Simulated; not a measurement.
# CHFGa (quartet): one geometry, many settings

What do other methods and options give for CHFGa (quartet) at this geometry, and how long do they take?

Computed with an electronic-structure code, Gaussian basis. Level: the settings change from run to run.

24 further runs of the same task are left out: 2 for a mislabelled method, 10 that didn't finish, 12 set aside as unsound or not needed.

## (1) The geometry

The geometry is a PBE0/def2-TZVP stationary point (not a proven minimum). No spin-orbit coupling is included. The filled d shell of Ga may be among the frozen orbitals whatever the setting's name suggests; the logs give the count.

4 atoms, charge 0, spin multiplicity 4.

Atoms are counted from 1 here; the program's logs count them from 0.

Bond lengths: F1–C2 1.327 Å, C2–Ga3 1.961 Å, C2–H4 1.089 Å. Angles: F1–C2–Ga3 122.0°, F1–C2–H4 112.6°, Ga3–C2–H4 125.4°.

## (2) BCCD(T) on ROHF/STO-3G

in.yaml

```yaml
crystal:
  periodic: [false, false, false]
  atoms:
    - {symbol: F, position_ang: [0.000000, -0.336661, 2.093920]}
    - {symbol: C, position_ang: [0.000000, 0.539280, 1.097638]}
    - {symbol: Ga, position_ang: [0.000000, -0.023872, -0.780573]}
    - {symbol: H, position_ang: [0.000000, 1.570868, 1.447830]}
basis:
  gaussian: {orbitals: STO-3G, point_charges: [{charge: 0.50, position_ang: [3.379, -0.474, -0.541]}]}
magnetization: {spin_polarized: false, initial_magnetization: 3}
correlation: {method: bccd_t, electrons: valence}
accuracy: high
scf: {lower_state_search: off}
```

Launch:

```sh
dft run in.yaml --threads 1 --pin off --events-out ev --progress --plain --max-ram 2393MiB
```

The log of the run, shortened:

```text
Functional definition: HF
  name "HF"
  cite "Fock, Z. Phys. 61, 126 (1930) doi:10.1007/BF01340294"
  parent pbe
[...]
429 factors; integrals over basis functions are off by at most 1.3e-8 eV
[...]
mean field -55427.86705617 eV, -2036.9365439566 hartree, gradient 2.9e-8 eV, S^2 3.750000; 0 other end points of the search recorded, 0 dependent functions left out
11 core orbitals not correlated: weight in the atoms' cores, before any rotation towards them, 0.999 or more for the frozen orbitals, at most 0.001 for the correlated occupied ones
reference -55427.86705617 eV, -2036.9365439566 hartree; 14, 11 occupied and 4, 7 virtual orbitals, 429 factors
second order -2.31814196 eV of doubles, -0.03053910 eV of singles
cycle   1  -2.78515312 eV  change   -4.4e-1 eV  update   9.4e-2
[...]
cycle 194  -3.11593238 eV  change  -4.4e-10 eV  update   3.1e-9
perturbative correction -0.14501001 eV, -0.0053290196 hartree
Total energy: -55431.12799856 eV, -2037.0563813790 hartree
Checks for a lower state left out: stability, starts, cluster_reference, orbital_swaps, neighbouring_geometries, increment
```

It took 3.5 s on 1 thread of Arm Neoverse V2, shared host.

From the report: correlation -3.2609 eV; largest double amplitude 0.07.

## (3) MP2 on ROHF/cc-pVDZ

in.yaml

```yaml
crystal:
  periodic: [false, false, false]
  atoms:
    - {symbol: F, position_ang: [0.000000, -0.336661, 2.093920]}
    - {symbol: C, position_ang: [0.000000, 0.539280, 1.097638]}
    - {symbol: Ga, position_ang: [0.000000, -0.023872, -0.780573]}
    - {symbol: H, position_ang: [0.000000, 1.570868, 1.447830]}
basis:
  gaussian: {orbitals: cc-pVDZ}
magnetization: {spin_polarized: false, initial_magnetization: 3}
correlation: {method: mp2, electrons: outside_noble_gas}
```

Launched as before.

The log of the run, shortened:

```text
Functional definition: HF
  name "HF"
  cite "Fock, Z. Phys. 61, 126 (1930) doi:10.1007/BF01340294"
  parent pbe
[...]
627 factors; integrals over basis functions are off by at most 1.3e-3 eV
[...]
mean field -56082.05323760 eV, -2060.9774427009 hartree, gradient 1.3e-6 eV, S^2 3.750000; 6 other end points of the search recorded, 0 dependent functions left out
[...]
16 core orbitals not correlated, not the lowest: weight in the atoms' cores, before any rotation towards them, 0.995 or more for the frozen orbitals, at most 0.004 for the correlated occupied ones
reference -56082.05323760 eV, -2060.9774427009 hartree; 9, 6 occupied and 35, 38 virtual orbitals, 627 factors
second order -8.90549665 eV of doubles, -0.08202916 eV of singles
Total energy: -56091.04076341 eV, -2061.3077281824 hartree
```

It took 3.1 s on 1 thread of Arm Neoverse V2, shared host.

## (4) CCSD(T) on ROHF/cc-pVDZ

in.yaml, as its differences from that of step 3:

```diff
@@ -10,2 +10,2 @@
 magnetization: {spin_polarized: false, initial_magnetization: 3}
-correlation: {method: mp2, electrons: outside_noble_gas}
+correlation: {method: ccsd_t, electrons: valence, diis_vectors: 1}
```

Launched as before.

The log of the run, shortened:

```text
Functional definition: HF
  name "HF"
  cite "Fock, Z. Phys. 61, 126 (1930) doi:10.1007/BF01340294"
  parent pbe
[...]
627 factors; integrals over basis functions are off by at most 1.3e-3 eV
[...]
mean field -56082.05323760 eV, -2060.9774427009 hartree, gradient 1.3e-6 eV, S^2 3.750000; 6 other end points of the search recorded, 0 dependent functions left out
[...]
determinant -56082.05323760 eV, -2060.9774427009 hartree, with singles and doubles -56092.18590575 eV, -2061.3498113870 hartree
determinant -56081.32801436 eV, -2060.9507912382 hartree, with singles and doubles -56091.33217956 eV, -2061.3184375283 hartree
11 core orbitals not correlated: weight in the atoms' cores, before any rotation towards them, 1.000 or more for the frozen orbitals, at most 0.000 for the correlated occupied ones
reference -56082.05323760 eV, -2060.9774427009 hartree; 14, 11 occupied and 35, 38 virtual orbitals, 627 factors
second order -9.38254255 eV of doubles, -0.09656232 eV of singles
cycle   1  -10.13377300 eV  change   -1.1e-3 eV  update   1.6e-3
[...]
cycle  14  -10.13422888 eV  change   -2.9e-6 eV  update   1.5e-5
perturbative correction -0.29072987 eV, -0.0106841256 hartree
Total energy: -56092.47819635 eV, -2061.3605528685 hartree
```

Wall time 9 s (1 thread of Arm Neoverse V2, shared host).

From the report: correlation -10.4250 eV; T1 0.024; largest double amplitude 0.05.

## (5) HF/def2-SVP

in.yaml, as its differences from that of step 4:

```diff
@@ -8,4 +8,5 @@
 basis:
-  gaussian: {orbitals: cc-pVDZ}
-magnetization: {spin_polarized: false, initial_magnetization: 3}
-correlation: {method: ccsd_t, electrons: valence, diis_vectors: 1}
+  gaussian: {orbitals: def2-SVP}
+magnetization: {spin_polarized: true, initial_magnetization: 3}
+hamiltonian: {xc: hf}
+output: {orbitals: {seedname: orbitals}}
```

The command is unchanged.

The log of the run:

```text
Functional definition: HF
  name "HF"
  cite "Fock, Z. Phys. 61, 126 (1930) doi:10.1007/BF01340294"
  parent pbe
  exchange = exact_x
  correlation = 0
649 factors; integrals over basis functions are off by at most 1.2e-3 eV
mean field evaluation 1: about -56070.8800 eV, gradient 1.3e1 eV
mean field evaluation 2: about -56070.9367 eV, gradient 1.3e1 eV
mean field evaluation 4: about -56072.9036 eV, gradient 3.7e0 eV
mean field evaluation 8: about -56073.1591 eV, gradient 7.5e-1 eV
mean field evaluation 16: about -56073.1789 eV, gradient 8.0e-5 eV
mean field evaluation 32: about -56073.1648 eV, gradient 2.2e-1 eV
mean field evaluation 64: about -56070.8799 eV, gradient 1.3e1 eV
mean field -56073.17894595 eV, -2060.6513184979 hartree, gradient 2.1e-5 eV, S^2 3.768918; 3 other end points of the search recorded, 0 dependent functions left out
reference -56073.17894595 eV, -2060.6513184979 hartree; 25, 22 occupied and 40, 43 virtual orbitals, 649 factors
Total energy: -56073.17894595 eV, -2060.6513184979 hartree
```

Run time: 2 s. Hardware: 1 thread of Arm Neoverse V2, shared host.

From the report: ⟨S²⟩ of the determinant 3.769 (pure quartet: 3.75).

## (6) CCSD on ROHF/STO-3G

in.yaml, as its differences from that of step 5:

```diff
@@ -8,5 +8,5 @@
 basis:
-  gaussian: {orbitals: def2-SVP}
-magnetization: {spin_polarized: true, initial_magnetization: 3}
-hamiltonian: {xc: hf}
-output: {orbitals: {seedname: orbitals}}
+  gaussian: {orbitals: STO-3G}
+magnetization: {spin_polarized: false, initial_magnetization: 3}
+correlation: {method: ccsd, electrons: outside_noble_gas}
+scf: {lower_state_search: off}
```

The command is unchanged.

The log of the run, shortened:

```text
Functional definition: HF
  name "HF"
  cite "Fock, Z. Phys. 61, 126 (1930) doi:10.1007/BF01340294"
  parent pbe
[...]
331 factors; integrals over basis functions are off by at most 7.6e-5 eV
[...]
mean field -55427.93479879 eV, -2036.9390334519 hartree, gradient 2.3e-6 eV, S^2 3.750000; 0 other end points of the search recorded, 0 dependent functions left out
16 core orbitals not correlated, not the lowest: weight in the atoms' cores, before any rotation towards them, 0.353 or more for the frozen orbitals, at most 0.274 for the correlated occupied ones
reference -55427.93479879 eV, -2036.9390334519 hartree; 9, 6 occupied and 4, 7 virtual orbitals, 331 factors
second order -1.71513588 eV of doubles, -0.02906106 eV of singles
cycle   1  -2.11474870 eV  change   -3.7e-1 eV  update   8.1e-2
[...]
cycle  11  -2.45567228 eV  change   -1.7e-6 eV  update   1.8e-5
Total energy: -55430.39047107 eV, -2037.0292777436 hartree
Checks for a lower state left out: stability, starts, cluster_reference, orbital_swaps, neighbouring_geometries, increment
```

Wall time 0.37 s (1 thread of Arm Neoverse V2, shared host).

From the report: correlation -2.4557 eV; T1 0.032; largest double amplitude 0.09.

## (7) HF/cc-pVDZ

in.yaml, as its differences from that of step 6:

```diff
@@ -8,5 +8,6 @@
 basis:
-  gaussian: {orbitals: STO-3G}
-magnetization: {spin_polarized: false, initial_magnetization: 3}
-correlation: {method: ccsd, electrons: outside_noble_gas}
+  gaussian: {orbitals: cc-pVDZ}
+magnetization: {spin_polarized: true, initial_magnetization: 3}
+hamiltonian: {xc: hf}
 scf: {lower_state_search: off}
+output: {forces: true, orbitals: {seedname: orbitals}}
```

The command is unchanged.

The log of the run, shortened:

```text
Functional definition: HF
  name "HF"
  cite "Fock, Z. Phys. 61, 126 (1930) doi:10.1007/BF01340294"
  parent pbe
[...]
627 factors; integrals over basis functions are off by at most 1.3e-3 eV
[...]
mean field -56082.22871715 eV, -2060.9838914553 hartree, gradient 3.0e-6 eV, S^2 3.769956; 0 other end points of the search recorded, 0 dependent functions left out
[...]
reference -56082.22871715 eV, -2060.9838914553 hartree; 25, 22 occupied and 35, 38 virtual orbitals, 627 factors
Total energy: -56082.22871715 eV, -2060.9838914553 hartree
Atom 0 at     0.000000    -0.336661     2.093920 Å, force    -0.000000    -0.120063     0.172249 eV/Å
Atom 1 at     0.000000     0.539280     1.097638 Å, force     0.000000     0.382824    -0.047209 eV/Å
Atom 2 at     0.000000    -0.023872    -0.780573 Å, force     0.000000    -0.098075    -0.179833 eV/Å
Atom 3 at     0.000000     1.570868     1.447830 Å, force    -0.000000    -0.164686     0.054794 eV/Å
Dipole moment:     0.000000     0.200455    -0.241760 e Å
Checks for a lower state left out: stability, starts, cluster_reference, orbital_swaps, neighbouring_geometries, increment
```

It took 0.96 s on 1 thread of Arm Neoverse V2, shared host.

From the report: ⟨S²⟩ of the determinant 3.770 (pure quartet: 3.75).

## (8) CCSD(T) on UHF/def2-SVP

in.yaml, as its differences from that of step 7:

```diff
@@ -8,6 +8,6 @@
 basis:
-  gaussian: {orbitals: cc-pVDZ}
+  gaussian: {orbitals: def2-SVP}
 magnetization: {spin_polarized: true, initial_magnetization: 3}
-hamiltonian: {xc: hf}
+correlation: {method: ccsd_t, electrons: outside_noble_gas}
 scf: {lower_state_search: off}
-output: {forces: true, orbitals: {seedname: orbitals}}
+output: {forces: true}
```

The command is unchanged.

The log of the run, shortened:

```text
Functional definition: HF
  name "HF"
  cite "Fock, Z. Phys. 61, 126 (1930) doi:10.1007/BF01340294"
  parent pbe
[...]
649 factors; integrals over basis functions are off by at most 1.2e-3 eV
[...]
mean field -56073.17894595 eV, -2060.6513184979 hartree, gradient 2.5e-6 eV, S^2 3.768917; 0 other end points of the search recorded, 0 dependent functions left out
16 core orbitals not correlated, not the lowest: weight in the atoms' cores, before any rotation towards them, 0.995 or more for the frozen orbitals, at most 0.005 for the correlated occupied ones
reference -56073.17894595 eV, -2060.6513184979 hartree; 9, 6 occupied and 40, 43 virtual orbitals, 649 factors
second order -8.72460789 eV of doubles, -0.00000000 eV of singles
cycle   1  -8.99361967 eV  change   -2.7e-1 eV  update   8.7e-2
[...]
cycle  17  -9.37288955 eV  change   -2.6e-7 eV  update   3.0e-7
perturbative correction -0.23728155 eV, -0.0087199360 hartree
[...]
Total energy: -56082.78911704 eV, -2061.0044857715 hartree
Atom 0 at     0.000000    -0.336661     2.093920 Å, force     0.000000    -0.196347     0.291338 eV/Å
Atom 1 at     0.000000     0.539280     1.097638 Å, force    -0.000000    -0.094829    -0.166870 eV/Å
Atom 2 at     0.000000    -0.023872    -0.780573 Å, force     0.000000    -0.078207    -0.291096 eV/Å
Atom 3 at     0.000000     1.570868     1.447830 Å, force     0.000000     0.369383     0.166628 eV/Å
Dipole moment:    -0.000000     0.185689    -0.078934 e Å
Checks for a lower state left out: starts, cluster_reference, orbital_swaps, neighbouring_geometries, increment
```

It took 10 s on 1 thread of Arm Neoverse V2, shared host; peak memory 0.25 GiB.

From the report: ⟨S²⟩ of the determinant 3.769 (pure quartet: 3.75); correlation -9.6102 eV; T1 0.027; largest double amplitude 0.05.

## (9) CCSD(T) on UHF/cc-pVDZ

in.yaml, as its differences from that of step 8:

```diff
@@ -8,6 +8,6 @@
 basis:
-  gaussian: {orbitals: def2-SVP}
+  gaussian: {orbitals: cc-pVDZ}
 magnetization: {spin_polarized: true, initial_magnetization: 3}
 correlation: {method: ccsd_t, electrons: outside_noble_gas}
-scf: {lower_state_search: off}
+accuracy: high
 output: {forces: true}
```

Launched as before.

The log of the run, shortened:

```text
Functional definition: HF
  name "HF"
  cite "Fock, Z. Phys. 61, 126 (1930) doi:10.1007/BF01340294"
  parent pbe
[...]
1257 factors; integrals over basis functions are off by at most 4.4e-9 eV
[...]
mean field -56082.22891771 eV, -2060.9838988256 hartree, gradient 5.2e-8 eV, S^2 3.769956; 6 other end points of the search recorded, 0 dependent functions left out
determinant -56082.22891771 eV, -2060.9838988256 hartree, with singles and doubles -56091.69426248 eV, -2061.3317438301 hartree
determinant -56081.57554186 eV, -2060.9598877063 hartree, with singles and doubles -56090.84666915 eV, -2061.3005953497 hartree
16 core orbitals not correlated, not the lowest: weight in the atoms' cores, before any rotation towards them, 0.995 or more for the frozen orbitals, at most 0.005 for the correlated occupied ones
reference -56082.22891771 eV, -2060.9838988256 hartree; 9, 6 occupied and 35, 38 virtual orbitals, 1257 factors
second order -8.79811037 eV of doubles, -0.00000000 eV of singles
cycle   1  -9.46629959 eV  change   -9.5e-4 eV  update   1.6e-3
[...]
cycle  21  -9.46672007 eV  change  -5.7e-10 eV  update  5.6e-10
perturbative correction -0.24495067 eV, -0.0090017710 hartree
[...]
Total energy: -56091.94058845 eV, -2061.3407961425 hartree
Atom 0 at     0.000000    -0.336661     2.093920 Å, force     0.000000    -0.487607     0.614408 eV/Å
Atom 1 at     0.000000     0.539280     1.097638 Å, force    -0.000000     0.121756    -0.398444 eV/Å
Atom 2 at     0.000000    -0.023872    -0.780573 Å, force     0.000000    -0.122730    -0.424388 eV/Å
Atom 3 at     0.000000     1.570868     1.447830 Å, force    -0.000000     0.488581     0.208424 eV/Å
Dipole moment:    -0.000000     0.184030    -0.049913 e Å
```

Wall time 23 s (1 thread of Arm Neoverse V2, shared host); peak memory 0.36 GiB.

From the report: ⟨S²⟩ of the determinant 3.770 (pure quartet: 3.75); correlation -9.7117 eV; T1 0.027; largest double amplitude 0.05.

## (10) The runs in one table

```csv
level,correlated,functions,energy (eV),time
BCCD(T) on ROHF/STO-3G (beside a point charge),valence,29,-55431.1280,3.5 s
MP2 on ROHF/cc-pVDZ,outside noble gas,60,-56091.0408,3.1 s
CCSD(T) on ROHF/cc-pVDZ,valence,60,-56092.4782,9 s
HF/def2-SVP,,65,-56073.1789,2 s
CCSD on ROHF/STO-3G,outside noble gas,29,-55430.3905,0.37 s
HF/cc-pVDZ,,60,-56082.2287,0.96 s
CCSD(T) on UHF/def2-SVP,outside noble gas,65,-56082.7891,10 s
CCSD(T) on UHF/cc-pVDZ,outside noble gas,60,-56091.9406,23 s
```

## (11) Results

| quantity | value |
| --- | --- |
| runs | 8 |
| quickest | CCSD on ROHF/STO-3G, 0.37 s |
| slowest | CCSD(T) on UHF/cc-pVDZ, 23 s |

**Reading.** Total energies in different bases, with other cores or another treatment of relativity can't be set against each other. CCSD(T) on UHF/cc-pVDZ took 62 times as long as CCSD on ROHF/STO-3G; the jobs differ in more than the method.
